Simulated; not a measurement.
# AlGa3N4: rattled cells, part 2 of 2

Aim: for AlGa3N4, compute energies and forces of randomly disturbed cells.

DFT PBEsol, scalar-relativistic, plane waves, PAW. The steps go on from the part before.

## 6. Point rms move = 0.047 Å

input.yaml

```yaml
crystal:
  lattice:
    - [4.4365173655, -0.0519434869, 0.0045466076]
    - [-0.0519434869, 4.5134819203, -0.0166380803]
    - [0.0045466076, -0.0166380803, 4.4321241203]
  atoms:
    - { symbol: Al, position: [0.0038188235, -0.0013990159, -0.0041064285] }
    - { symbol: Ga, position: [0.488867353, 0.4989600443, 0.0060394144] }
    - { symbol: Ga, position: [0.5074692758, 0.0082661891, 0.5042388578] }
    - { symbol: Ga, position: [0.0048286855, 0.5004732309, 0.4895441059] }
    - { symbol: "N", position: [0.7603138493, 0.7508394877, 0.2406042816] }
    - { symbol: "N", position: [0.7504872345, 0.2498567582, 0.7562288004] }
    - { symbol: "N", position: [0.2399423026, 0.7597710591, 0.751639962] }
    - { symbol: "N", position: [0.2442724759, 0.2332322466, 0.2558110064] }
basis:
  ecutwfc: 420
kpoints:
  mp_grid: { grid: [6, 6, 6] }
hamiltonian:
  xc: pbesol
scf:
  occupations: { method: gaussian, width: 0.05 }
output:
  forces: true
  stress: true
  eigenvalues: true
```

Launch:

```
$ dft run input.yaml --threads 2 --pin off --max-ram 5120MiB --backend cpu --events-out ev --progress --plain --runs-dir out
```

Standard output:

```text
[... 37 lines left out ...]
SCF 1 converged in 7 iterations: F = -13274.248586 eV  dr2 = 6.08e-8
SCF converged after 7 iterations
Free energy (F): -13274.248586 eV
Harris-Foulkes:  -13274.248586 eV  (|F-HF|=3.36e-8)
Internal energy: -13274.248586 eV  (E = F + TS)
E sigma→0 (E₀):  -13274.248586 eV
Fermi energy:    10.160908 eV
--- Per-component energies (eV) ---
  E_band       = -15.907753
  E_kinetic    = 899.447108
  E_local      = -6496.414865  (includes V_loc(G=0)·N_el)
  E_nonlocal   = 1482.202485
  E_hartree    = 2971.173046
  E_xc         = -484.027342
  E_vxc        = -509.383603  (∫ρ·V_xc dr)
  E_paw        = -6805.403025  (= ΣΔE_a)
  E_vpaw       = -1334.098858  (= ΣTr[D̂ρ^β])
  E_aug_tail   = 0.000162  (compensation charges beyond the density's cutoff)
  E_ewald      = -4843.946623
  E_core_change = 2.720468  (= ΣΔE_core)
  E_smearing   = -0.000000  (= −TS)
  E_closure    = 0.000000  (closes the sum)
  Σ components = -13274.248586   (vs F -13274.248586, Δ=0.00e0)
--- Forces (eV/Å), atoms counted from 1 ---
  atom   1  Al    -0.66895655     0.18025331    -0.04717717
  atom   2  Ga     0.36809206     0.18535490    -0.49986416
  atom   3  Ga    -0.05196365    -1.00010983    -0.32767690
  atom   4  Ga    -0.52926380     0.04127177     0.62699272
  atom   5  N     -0.48415478     0.28184083     0.27164385
  atom   6  N      0.67429808     0.22444887     0.48151288
  atom   7  N      0.59980140    -0.46899268     0.12113415
  atom   8  N      0.09214016     0.55588980    -0.62657157
  max |Σ_I F_I| component: 4.30e-5 eV/Å
--- Stress (GPa, compression-positive) ---
        1.956958       3.943833       0.480895
        3.943834      -0.343452       2.347449
        0.480894       2.347480       2.188645
  P = ⅓ Tr σ = 1.2674 GPa (12.674 kbar)
--- Band table (eV; the first three rows and the last of 112) ---
  k-point 0: bands = ["-6.7627", "-5.5696", "-5.4575", "-5.4030", "-4.2411", "-4.2232", "-4.2192", "-4.2035", "-4.1511", "-4.1193", "-4.0071", "-4.0011", "-3.9773", "-3.9748", "-3.9402", "-3.8921", "-2.5491", "-2.4512", "-2.4172", "2.7731", "2.9715", "3.6620", "6.2804", "6.4036", "6.4518", "6.5726", "6.6005", "6.6242", "8.8566", "8.9919", "9.0671", "11.2547", "12.1380", "12.2494", "12.5213", "15.2807", "15.5855", "17.3862"]
  k-point 1: bands = ["-6.6501", "-5.5891", "-5.4605", "-5.4180", "-4.2344", "-4.2200", "-4.2037", "-4.1939", "-4.1391", "-4.1128", "-4.0350", "-4.0316", "-3.9862", "-3.9784", "-3.9407", "-3.8990", "-2.7469", "-2.4709", "-2.3770", "2.9013", "3.2402", "3.8718", "6.1025", "6.1583", "6.2896", "6.3414", "6.4610", "6.7392", "8.2814", "8.6736", "8.8588", "12.0144", "12.5049", "12.8426", "13.0669", "15.5224", "16.0623", "17.6557"]
  k-point 2: bands = ["-6.3507", "-5.6860", "-5.4712", "-5.4457", "-4.2100", "-4.1983", "-4.1868", "-4.1524", "-4.1174", "-4.0993", "-4.0941", "-4.0820", "-4.0007", "-3.9742", "-3.9442", "-3.9143", "-3.3376", "-2.3490", "-2.2672", "3.2123", "3.6608", "4.5845", "5.4965", "5.6768", "5.7669", "5.8495", "6.8494", "7.0557", "7.1451", "8.1557", "8.3858", "13.1512", "13.3705", "14.1880", "14.3479", "16.0249", "17.1302", "17.6420"]
  k-point 111: bands = ["-5.8918", "-5.6695", "-5.6007", "-5.5322", "-4.2370", "-4.2234", "-4.2128", "-4.1592", "-4.1405", "-4.0740", "-4.0268", "-4.0006", "-3.9515", "-3.9237", "-3.9114", "-3.0664", "-3.0081", "-2.9962", "-2.5415", "1.8922", "1.9948", "2.1033", "2.6379", "7.8379", "7.9605", "7.9891", "8.0608", "8.2264", "8.3103", "8.3909", "8.4476", "13.7565", "13.8552", "14.0695", "15.1492", "17.7240", "17.7976", "17.9562"]
```

Wall time 17 s (2 threads of AMD EPYC 7R43 (Zen 3), shared host); peak memory 0.58 GiB.

## 7. rms move = 0.138 Å

input.yaml

```yaml
crystal:
  lattice:
    - [4.7902327655, 0.0149943736, 0.0861243997]
    - [0.0149943736, 4.257628792, 0.1090565046]
    - [0.0861243997, 0.1090565046, 4.222906724]
  atoms:
    - { symbol: Al, position: [-0.0116779486, 0.0087157634, -0.0036355451] }
    - { symbol: Ga, position: [0.5177834165, 0.4744996302, -0.0224188845] }
    - { symbol: Ga, position: [0.498090053, 0.0031244136, 0.5035254057] }
    - { symbol: Ga, position: [0.0039487249, 0.4870295682, 0.520845144] }
    - { symbol: "N", position: [0.7505764525, 0.7202071808, 0.2310479964] }
    - { symbol: "N", position: [0.7486949857, 0.2685288183, 0.7316422713] }
    - { symbol: "N", position: [0.2608034973, 0.7535547103, 0.7705663937] }
    - { symbol: "N", position: [0.2317808188, 0.2843399152, 0.2684272186] }
basis:
  ecutwfc: 420
kpoints:
  mp_grid: { grid: [6, 6, 6] }
hamiltonian:
  xc: pbesol
scf:
  occupations: { method: gaussian, width: 0.05 }
output:
  forces: true
  stress: true
  eigenvalues: true
```

Launch:

```
$ dft run input.yaml --threads 2 --pin off --max-ram 5120MiB --backend cpu --events-out ev --progress --plain --runs-dir out
```

Standard output:

```text
Warning: RAYON_NUM_THREADS=2 ignored (pool sized by the plan → 2); use --threads N
[... 8 set-up lines as earlier in the session ...]
Crystal: 8 atoms, lattice volume = 86.037 Å³
Basis set: ecut = 420 eV, 1681 PW (Γ), exchange–correlation on 72×60×60 points (8 copies of the dense FFT grid, shifted against one another)
Bands: 39, of which v1, the nominal top of the filled ones, is band 31 counted from 1 (30 counted from 0)
[... 2 set-up lines as earlier in the session ...]
k-points: 112 of 216 (time reversal used)
[... 13 set-up lines as earlier in the session ...]
SCF iter   1: F=—  HF=-13272.071581 eV  |F-HF|=—  |Δ(HF+E_count)|=         —  Δρ=1.15e-2  dr2=1.10e-1  ethr=1.77e-3  ⟨swp⟩=6.6  Hψ=18233  notcnv=0  defer=20
preconditioner: auto → Resta (q_TF=auto, 2.583 Å⁻¹)  ε∞=4.8  [insulator: Δε(μ)=1.505 eV  Ē_g=16.072 eV  σ=0.050 eV  W_gap=1.00  n_scr=26 (ndim 8)  ℏωp=31.5 eV  f_vac=0.000  D(μ)=0.00/eV (n_scr^D=0)  ε∞_Penn≈4.8]
SCF iter   2: F=—  HF=-13272.040266 eV  |F-HF|=—  |Δ(HF+E_count)|=   3.13e-2  Δρ=1.99e-3  dr2=3.16e-3  ethr=1.77e-4  ⟨swp⟩=2.1  Hψ=6959  notcnv=0  defer=283
SCF iter   3: F=—  HF=-13272.039774 eV  |F-HF|=—  |Δ(HF+E_count)|=   4.93e-4  Δρ=8.98e-4  dr2=5.94e-4  ethr=5.10e-6  ⟨swp⟩=2.3  Hψ=5828  notcnv=0  defer=171
automatic band count: iteration 3 solves 38 bands in place of 39: the levels show a gap, and the empty bands left out lie too high to hold charge; the band table lists the bands solved (type scf.n_extra_bands for more)
SCF iter   4: F=—  HF=-13272.039747 eV  |F-HF|=—  |Δ(HF+E_count)|=   2.64e-5  Δρ=3.69e-4  dr2=1.18e-4  ethr=9.59e-7  ⟨swp⟩=2.7  Hψ=6949  notcnv=0  defer=171
SCF iter   5: F=—  HF=-13272.039717 eV  |F-HF|=—  |Δ(HF+E_count)|=   3.06e-5  Δρ=1.04e-4  dr2=6.85e-6  ethr=1.91e-7  ⟨swp⟩=2.0  Hψ=7221  notcnv=0  defer=171
SCF iter   6: F=—  HF=-13272.039747 eV  |F-HF|=—  |Δ(HF+E_count)|=   3.00e-5  Δρ=3.31e-5  dr2=8.25e-7  ethr=1.10e-8  ⟨swp⟩=2.0  Hψ=7238  notcnv=0  defer=171
SCF iter   7: F=-13272.039746 eV  HF=-13272.039746 eV  |F-HF|=1.43e-8  |Δ(HF+E_count)|=   4.21e-7  Δρ=9.76e-6  dr2=6.42e-8  ethr=1.61e-10  ⟨swp⟩=9.0  Hψ=20562  notcnv=0
SCF 1 converged in 7 iterations: F = -13272.039746 eV  dr2 = 6.42e-8
SCF converged after 7 iterations
Free energy (F): -13272.039746 eV
Harris-Foulkes:  -13272.039746 eV  (|F-HF|=1.43e-8)
Internal energy: -13272.039746 eV  (E = F + TS)
E sigma→0 (E₀):  -13272.039746 eV
Fermi energy:    10.850188 eV
--- Per-component energies (eV) ---
  E_band       = 9.297699
  E_kinetic    = 905.417915
  E_local      = -6544.066570  (includes V_loc(G=0)·N_el)
  E_nonlocal   = 1482.569975
  E_hartree    = 3004.029906
  E_xc         = -486.542455
  E_vxc        = -512.594332  (∫ρ·V_xc dr)
  E_paw        = -6803.353725  (= ΣΔE_a)
  E_vpaw       = -1330.080036  (= ΣTr[D̂ρ^β])
  E_aug_tail   = 0.000033  (compensation charges beyond the density's cutoff)
  E_ewald      = -4832.815293
  E_core_change = 2.720468  (= ΣΔE_core)
  E_smearing   = -0.000000  (= −TS)
  E_closure    = 0.000000  (closes the sum)
  Σ components = -13272.039746   (vs F -13272.039746, Δ=0.00e0)
--- Forces (eV/Å), atoms counted from 1 ---
  atom   1  Al     1.04391674    -0.78628131     0.95874112
  atom   2  Ga    -2.65967311     2.41182280     2.95159675
  atom   3  Ga     0.12907562    -0.47765435    -1.59822727
  atom   4  Ga     1.11537959     4.56179284    -1.07059388
  atom   5  N      0.16894665     2.31964210     0.62518701
  atom   6  N     -0.20752604    -4.79404540     1.08958194
  atom   7  N     -1.64016717     0.56796121    -0.11029993
  atom   8  N      2.05000529    -3.80325622    -2.84595133
  max |Σ_I F_I| component: 4.24e-5 eV/Å
--- Stress (GPa, compression-positive) ---
        1.976817      -1.649107     -15.600415
       -1.649106      15.804233      -7.581639
      -15.600397      -7.581640      19.123356
  P = ⅓ Tr σ = 12.3015 GPa (123.015 kbar)
--- Band table (eV; the first three rows and the last of 112) ---
  k-point 0: bands = ["-7.0019", "-5.5739", "-5.1316", "-4.8186", "-3.9642", "-3.8885", "-3.8398", "-3.8027", "-3.7550", "-3.7161", "-3.6348", "-3.5855", "-3.5520", "-3.5447", "-3.4985", "-3.4485", "-2.3499", "-1.7175", "-1.6295", "2.2625", "3.7167", "4.4366", "6.3400", "6.5409", "6.5969", "6.8649", "7.3571", "7.9939", "9.2193", "9.5889", "10.0536", "11.6465", "12.2881", "12.3728", "13.8704", "15.4528", "16.5460", "18.1427"]
  k-point 1: bands = ["-6.9126", "-5.5623", "-5.1410", "-4.8215", "-3.9570", "-3.8697", "-3.8428", "-3.8012", "-3.7379", "-3.7047", "-3.6616", "-3.5981", "-3.5845", "-3.5530", "-3.5055", "-3.4571", "-2.2356", "-2.0482", "-1.6025", "2.4535", "3.9010", "4.6613", "6.1548", "6.3165", "6.5348", "6.8905", "7.1267", "7.6249", "8.9498", "9.0800", "9.6726", "12.4681", "12.6925", "13.0923", "14.4510", "15.7490", "16.9011", "18.3606"]
  k-point 2: bands = ["-6.7139", "-5.5212", "-5.1733", "-4.8321", "-3.9333", "-3.8519", "-3.8245", "-3.7914", "-3.7350", "-3.6991", "-3.6824", "-3.6312", "-3.5921", "-3.5655", "-3.5208", "-3.4653", "-2.7514", "-1.9678", "-1.5513", "2.9218", "4.1153", "5.2267", "5.6400", "5.9007", "6.2039", "6.7814", "7.2368", "7.3354", "7.8785", "8.6151", "9.0622", "13.5636", "13.7871", "14.6299", "15.6940", "16.3337", "17.5800", "18.1149"]
  k-point 111: bands = ["-6.5034", "-5.4188", "-5.2454", "-4.8612", "-3.9612", "-3.9305", "-3.7869", "-3.7708", "-3.7163", "-3.6877", "-3.5903", "-3.5521", "-3.5254", "-3.5180", "-3.4650", "-2.5557", "-2.4885", "-2.4040", "-2.0620", "1.8545", "2.0858", "2.6463", "3.3362", "7.4906", "7.9278", "8.1275", "8.6425", "8.9422", "9.1372", "9.2839", "9.8166", "13.7667", "14.1239", "14.2968", "15.2436", "17.7441", "17.9733", "18.2347"]
```

Run time: 16 s. Hardware: 2 threads of AMD EPYC 7R43 (Zen 3), shared host; peak memory 0.58 GiB.

## 8. Point rms move = 0.087 Å

input.yaml

```yaml
crystal:
  lattice:
    - [4.4371620194, 0.0123901747, 0.0159620788]
    - [0.0123901747, 4.5345562756, -0.0756135672]
    - [0.0159620788, -0.0756135672, 4.4645679206]
  atoms:
    - { symbol: Al, position: [0.0012669262, -0.015019104, -0.0182899945] }
    - { symbol: Ga, position: [0.4974698143, 0.5014893927, 0.0204395467] }
    - { symbol: Ga, position: [0.4890623898, 0.0083094428, 0.4882715191] }
    - { symbol: Ga, position: [0.0082826034, 0.5035879311, 0.4866491489] }
    - { symbol: "N", position: [0.773270998, 0.7672709916, 0.2487023444] }
    - { symbol: "N", position: [0.7426051783, 0.2434253165, 0.7573538759] }
    - { symbol: "N", position: [0.2270477736, 0.7480767956, 0.7589641621] }
    - { symbol: "N", position: [0.2609943164, 0.2428592336, 0.2579093975] }
basis:
  ecutwfc: 420
kpoints:
  mp_grid: { grid: [6, 6, 6] }
hamiltonian:
  xc: pbesol
scf:
  occupations: { method: gaussian, width: 0.05 }
output:
  forces: true
  stress: true
  eigenvalues: true
```

Launch:

```
$ dft run input.yaml --threads 2 --pin off --max-ram 5120MiB --backend cpu --events-out ev --progress --plain --runs-dir out
```

Standard output:

```text
[... 37 lines left out ...]
SCF 1 converged in 7 iterations: F = -13273.682577 eV  dr2 = 4.38e-8
SCF converged after 7 iterations
Free energy (F): -13273.682577 eV
Harris-Foulkes:  -13273.682577 eV  (|F-HF|=7.48e-9)
Internal energy: -13273.682577 eV  (E = F + TS)
E sigma→0 (E₀):  -13273.682577 eV
Fermi energy:    9.908128 eV
--- Per-component energies (eV) ---
  E_band       = -26.845461
  E_kinetic    = 898.575620
  E_local      = -6543.839330  (includes V_loc(G=0)·N_el)
  E_nonlocal   = 1482.391476
  E_hartree    = 2989.397797
  E_xc         = -483.591843
  E_vxc        = -508.781460  (∫ρ·V_xc dr)
  E_paw        = -6805.341568  (= ΣΔE_a)
  E_vpaw       = -1333.979357  (= ΣTr[D̂ρ^β])
  E_aug_tail   = 0.000077  (compensation charges beyond the density's cutoff)
  E_ewald      = -4813.995273
  E_core_change = 2.720468  (= ΣΔE_core)
  E_smearing   = -0.000000  (= −TS)
  E_closure    = 0.000000  (closes the sum)
  Σ components = -13273.682577   (vs F -13273.682577, Δ=0.00e0)
--- Forces (eV/Å), atoms counted from 1 ---
  atom   1  Al    -1.20382954     2.42508545     1.35785581
  atom   2  Ga     0.53989238     0.24741660    -1.23996973
  atom   3  Ga     1.29743720    -1.19356664     1.90456052
  atom   4  Ga    -1.22138215    -0.62768641     1.10758795
  atom   5  N     -1.07689429    -0.66430163    -0.15033144
  atom   6  N      0.81588454     0.22710067    -0.10277511
  atom   7  N      2.52122005    -0.72880818    -0.97419160
  atom   8  N     -1.67232970     0.31474659    -1.90276490
  max |Σ_I F_I| component: 2.85e-5 eV/Å
--- Stress (GPa, compression-positive) ---
        1.995279      -4.881585      -2.288458
       -4.881613       0.229835       5.446241
       -2.288484       5.446243       2.145222
  P = ⅓ Tr σ = 1.4568 GPa (14.568 kbar)
--- Band table (eV; the first three rows and the last of 112) ---
  k-point 0: bands = ["-6.9608", "-5.9047", "-5.5961", "-5.4041", "-4.4673", "-4.4453", "-4.4241", "-4.3917", "-4.3606", "-4.3208", "-4.2405", "-4.2020", "-4.1870", "-4.1796", "-4.1512", "-4.1027", "-2.7852", "-2.6861", "-2.4978", "2.6018", "2.8416", "3.5508", "5.9805", "6.2021", "6.3276", "6.4522", "6.5035", "6.5717", "8.6130", "8.8870", "8.9137", "10.9025", "11.7952", "12.1401", "12.5626", "15.0404", "15.3411", "17.0728"]
  k-point 1: bands = ["-6.8651", "-5.9044", "-5.6166", "-5.4025", "-4.4637", "-4.4381", "-4.4123", "-4.3815", "-4.3512", "-4.3150", "-4.2652", "-4.2244", "-4.1967", "-4.1865", "-4.1523", "-4.1096", "-2.9591", "-2.6650", "-2.5238", "2.7216", "3.1176", "3.7368", "5.7205", "6.0080", "6.2352", "6.3093", "6.4683", "6.5006", "8.1212", "8.5100", "8.7130", "11.6234", "12.3459", "12.5445", "13.0455", "15.2673", "15.8261", "17.3193"]
  k-point 2: bands = ["-6.6342", "-5.9000", "-5.6842", "-5.3998", "-4.4513", "-4.4165", "-4.3860", "-4.3496", "-4.3430", "-4.3155", "-4.2860", "-4.2710", "-4.2061", "-4.1875", "-4.1549", "-4.1247", "-3.5223", "-2.5365", "-2.4566", "2.9982", "3.5345", "4.4075", "5.2685", "5.4894", "5.6971", "5.8912", "6.7164", "6.8281", "7.0503", "8.0389", "8.2557", "12.7134", "13.2436", "13.7822", "14.2153", "15.7444", "16.8940", "17.2803"]
  k-point 111: bands = ["-6.3238", "-5.9024", "-5.7048", "-5.4533", "-4.4754", "-4.4330", "-4.4115", "-4.3625", "-4.3376", "-4.2836", "-4.2350", "-4.2162", "-4.1667", "-4.1308", "-4.1240", "-3.3199", "-3.2464", "-3.0877", "-2.7224", "1.4931", "1.9725", "2.1931", "2.5747", "7.5300", "7.5609", "7.7459", "7.9580", "8.0939", "8.1577", "8.3552", "8.4725", "13.3595", "13.6141", "13.8333", "14.8658", "16.9925", "17.6565", "17.7328"]
```

It took 17 s on 2 threads of AMD EPYC 7R43 (Zen 3), shared host; peak memory 0.58 GiB.

## 9. All points together

The scan, with free energies counted from the undisturbed cell:

```
rms move (Å)  ΔE (meV/atom)  largest force (eV/Å)  shortest distance (Å)  pressure (GPa)  gap on the mesh (eV)
       0.000            0.0                  0.00                   1.90             0.0                  2.29
       0.047           20.1                  1.05                   1.86             1.3                  2.19
       0.087           90.8                  3.03                   1.75             1.5                  1.99
       0.138          296.2                  5.17                   1.73            12.3                  1.59
       0.232          711.4                 11.16                   1.61            17.5                  0.56
       0.490         2008.1                 38.38                   1.34            33.4                  0.26
```

## 10. What came out

The summary covers parts 1 to 2.

| quantity | value |
| --- | --- |
| costliest cell | 2008.1 meV/atom at an rms move of 0.490 Å |

The cost runs from 20.1 to 2008.1 meV/atom. Energy over the square of the rms move lies between 8.4 and 15.5 eV/Å² per atom; a harmonic solid under isotropic random moves would keep it roughly constant, while strain and close contacts change it. The gap on the mesh stays between 0.26 and 2.29 eV. Where forces pass 15 eV/Å atoms stand far too close, the PAW spheres overlap strongly and those numbers are rough.
